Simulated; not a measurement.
# In2Bi (P-6m2): cell relaxations under several functionals in Python

Aim: cell relaxations under several functionals, for In2Bi (P-6m2), run from a script.

Program: an electronic-structure code through its Python package. The levels of theory stand in the script. These are calculated values, not measurements.

### Step 1. The system

Symmetry: P-6m2, No. 187, hexagonal system. Conventional cell: a = 5.482 Å, b = 5.482 Å, c = 3.354 Å, α = 90.00°, β = 90.00°, γ = 120.00°. Around In (site symmetry -6m2) lie 3 Bi at 3.17 Å and 8 In at 3.35 to 3.58 Å. Around In (site symmetry -6m2) lie 8 In at 3.35 to 3.58 Å and 6 Bi at 3.58 Å. Bi (site symmetry -6m2) is surrounded by 9 In at 3.17 to 3.58 Å and 2 Bi at 3.35 Å.

The script holds or builds the structure itself.

### Step 2. The code

in2bi_lattice.py

```python
import dft as az
import numpy as np

config = {
    "occupations": "cold",
    "width_ev": 0.15,
    "kmesh": (7, 7, 10),
    "tolerance": 1e-10,
    "force_tol": 0.05,
}

def edges_and_angles(cell):
    cell = np.asarray(cell)
    a, b, c = np.linalg.norm(cell, axis=1)
    cosines = cell[1] @ cell[2] / (b * c), cell[0] @ cell[2] / (a * c), cell[0] @ cell[1] / (a * b)
    return (a, b, c, *np.degrees(np.arccos(cosines)))

cell = (
    az.Lattice.from_parameters(5.48217, 5.48217, 3.35392, alpha=90, beta=90, gamma=120)
    .space_group(187)
    .atom("In", (0.0, 0.0, 0.5))
    .atom("In", (1 / 3, 2 / 3, 0.0))
    .atom("Bi", (2 / 3, 1 / 3, 0.5))
)

model = (
    cell.calculation()
    .occupations(config["occupations"], width=config["width_ev"])
    .kpoints(*config["kmesh"], center="gamma")
    .scf(tolerance=config["tolerance"])
    .basis(34 * az.Ry)
    .relax(cell=True, force_tolerance=config["force_tol"])
)

levels = [("pbesol", "d3bj"), ("blyp", "d3bj"), ("lda", "none")]
print("level            a       b       c    alpha   beta  gamma  V/atom  steps")
for name, dispersion in levels:
    seen = []
    run = model.functional(name, dispersion=dispersion).session().plan()
    done = run.execute(on_event=lambda e: seen.append(e) if e["event"] == "relax_step" else None)
    cell = done.lattice.cell_ang
    label = name if dispersion == "none" else f"{name}+{dispersion}"
    print("{:13s} {:7.4f} {:7.4f} {:7.4f} {:6.2f} {:6.2f} {:6.2f}".format(label, *edges_and_angles(cell)), f"{abs(np.linalg.det(cell)) / len(done.lattice.sites):7.3f} {len(seen):5d}")
```

### Step 3. What the engine is handed

The engine receives this input (first run):

```yaml
crystal:
  lattice:
    a: 5.48217
    b: 5.48217
    c: 3.35392
    alpha: 90.0
    beta: 90.0
    gamma: 120.0
  space_group: 187
  atoms:
    - { symbol: In, position: [0.0, 0.0, 0.5] }
    - { symbol: In, position: [0.3333333333333333, 0.6666666666666666, 0.0] }
    - { symbol: Bi, position: [0.6666666666666666, 0.3333333333333333, 0.5] }
basis:
  ecutwfc: 462.593566181796
kpoints:
  mp_grid:
    grid: [7, 7, 10]
    shift: [0.0, 0.0, 0.0]
hamiltonian:
  xc: pbesol
  dispersion: d3bj
scf:
  convergence:
    dr2_threshold: 1.0e-10
  occupations:
    method: cold
    width: 0.15
relax:
  f_tol: 0.05
  cell: {}
```

### Step 4. The run

Run with:

```sh
$ python in2bi_lattice.py
```

The log of the run:

```text
level            a       b       c    alpha   beta  gamma  V/atom  steps
pbesol+d3bj    5.4253  5.4253  3.1046  90.00  90.00 120.00  26.379    11
blyp+d3bj      5.5425  5.5425  3.2749  90.00  90.00 120.00  29.042     6
lda            5.4688  5.4688  3.1145  90.00  90.00 120.00  26.889     9
```

It took 2.1 min on 1 thread of Intel Xeon 6975P-C (Granite Rapids), shared host; peak memory 0.54 GiB.

### Step 5. What changed from run to run

The engine's inputs for the other runs:

Run 2, against run 1:

```diff
@@ -21 +21 @@
-  xc: pbesol
+  xc: blyp
```

Run 3, against run 1:

```diff
@@ -21,2 +21,2 @@
-  xc: pbesol
-  dispersion: d3bj
+  xc: lda
+  dispersion: none
```

### Step 6. What each run gave

From the records of these 3 runs:

```tsv
run	functional	dispersion	energy (eV/atom)	final volume (Å³/atom)	pressure (GPa)	SCF cycles in all	CPU time (s)
1	pbesol	d3bj	-7764.6723	26.38	0.01	79	52
2	blyp	d3bj	-7885.1239	29.04	0.00	41	28
3	lda	none	-7666.6991	26.89	0.03	64	43
```

Energies are free energies F = E - TS of the smeared occupations. Totals under unlike functionals or potentials can't be compared directly.

### Step 7. The relaxation of run 1, step by step

Step by step:

```
step  energy from step 1 (eV/cell)  largest force component (eV/Å)  pressure (GPa)  volume (Å³)
   1                        0.0000                          0.0000           -3.93        87.29
   2                       -0.1039                          0.0000            0.57        78.76
   3                       -0.1069                          0.0000           -0.08        79.63
   4                       -0.1087                          0.0000           -0.15        79.61
   5                       -0.1110                          0.0000           -0.15        79.50
   6                       -0.1080                          0.0000            0.44        78.71
   7                       -0.1140                          0.0000           -0.09        79.32
   8                       -0.1163                          0.0000           -0.04        79.21
   9                       -0.1163                          0.0000            0.05        79.11
  10                       -0.1167                          0.0000            0.02        79.14
  11                       -0.1161                          0.0000            0.01        79.14
```

Step 1 is the start. Step 11 repeats the geometry before it on a plane-wave basis chosen anew for that cell, so its energy need not be comparable with the rows above. Step 6 was tried and not accepted.

|  | before | after | change |
| --- | --- | --- | --- |
| a (Å) | 5.482 | 5.425 | -1.0 % |
| b (Å) | 5.482 | 5.425 | -1.0 % |
| c (Å) | 3.354 | 3.105 | -7.4 % |
| volume (Å³/atom) | 29.10 | 26.38 | -9.3 % |
| shortest distance (Å) | 3.165 | 3.105 | -1.9 % |
| space group (0.01 Å) | P-6m2 | P-6m2 | same |

Forces and stress were held to the start's 12 operations: a distortion of lower symmetry was not tested.

### Step 8. Path of the relaxation of run 3

Step by step:

| step | E - E(step 1) (eV/cell) | largest force component (eV/Å) | pressure (GPa) | volume (Å³) |
| --- | --- | --- | --- | --- |
| 1 | 0.0000 | 0.0000 | -3.04 | 87.29 |
| 2 | -0.0632 | 0.0000 | 0.34 | 80.64 |
| 3 | -0.0644 | 0.0000 | -0.03 | 81.20 |
| 4 | -0.0650 | 0.0000 | -0.07 | 81.21 |
| 5 | -0.0673 | 0.0000 | -0.05 | 80.99 |
| 6 | -0.0724 | 0.0000 | 0.12 | 80.57 |
| 7 | -0.0712 | 0.0000 | -0.06 | 80.85 |
| 8 | -0.0732 | 0.0000 | 0.03 | 80.67 |
| 9 | -0.0729 | 0.0000 | 0.03 | 80.67 |

Step 1 is the start. Step 9 repeats the geometry before it on a plane-wave basis chosen anew for that cell, so its energy need not be comparable with the rows above. Step 7 was tried and not accepted.

|  | before | after | change |
| --- | --- | --- | --- |
| a (Å) | 5.482 | 5.469 | -0.2 % |
| b (Å) | 5.482 | 5.469 | -0.2 % |
| c (Å) | 3.354 | 3.114 | -7.1 % |
| volume (Å³/atom) | 29.10 | 26.89 | -7.6 % |
| shortest distance (Å) | 3.165 | 3.114 | -1.6 % |
| space group (0.01 Å) | P-6m2 | P-6m2 | same |

Forces and stress were held to the start's 12 operations: a distortion of lower symmetry was not tested.

### Step 9. Results

```
      quantity                                             value
 runs compared                                                 3
relaxed volume  26.38 (pbesol d3bj) to 29.04 Å³/atom (blyp d3bj)
```

**Reading.** From smallest to largest: PBEsol+D3BJ (26.38 Å³ an atom, -9.3 % against the start), LDA (26.89 Å³ an atom, -7.6 % against the start) and BLYP+D3BJ (29.04 Å³ an atom, -0.2 % against the start). The spread is 10.1 % in volume. In run 1, over 8 moves the cell shrank by 9.3 % in volume, and the space group stayed P-6m2. In run 3, over 6 moves the cell shrank by 7.6 % in volume, and the space group stayed P-6m2. Caveats:
- Forces vanish by symmetry, so the ions can't move, and the end may be a saddle.
- BLYP and dispersion corrections can be off by several per cent in the lattices of metals, and by several GPa in the pressure at a fixed cell.
- Spin-orbit coupling, which matters for elements this heavy, is left out.
- This cell is a computed structure, which may not be the phase found in nature.
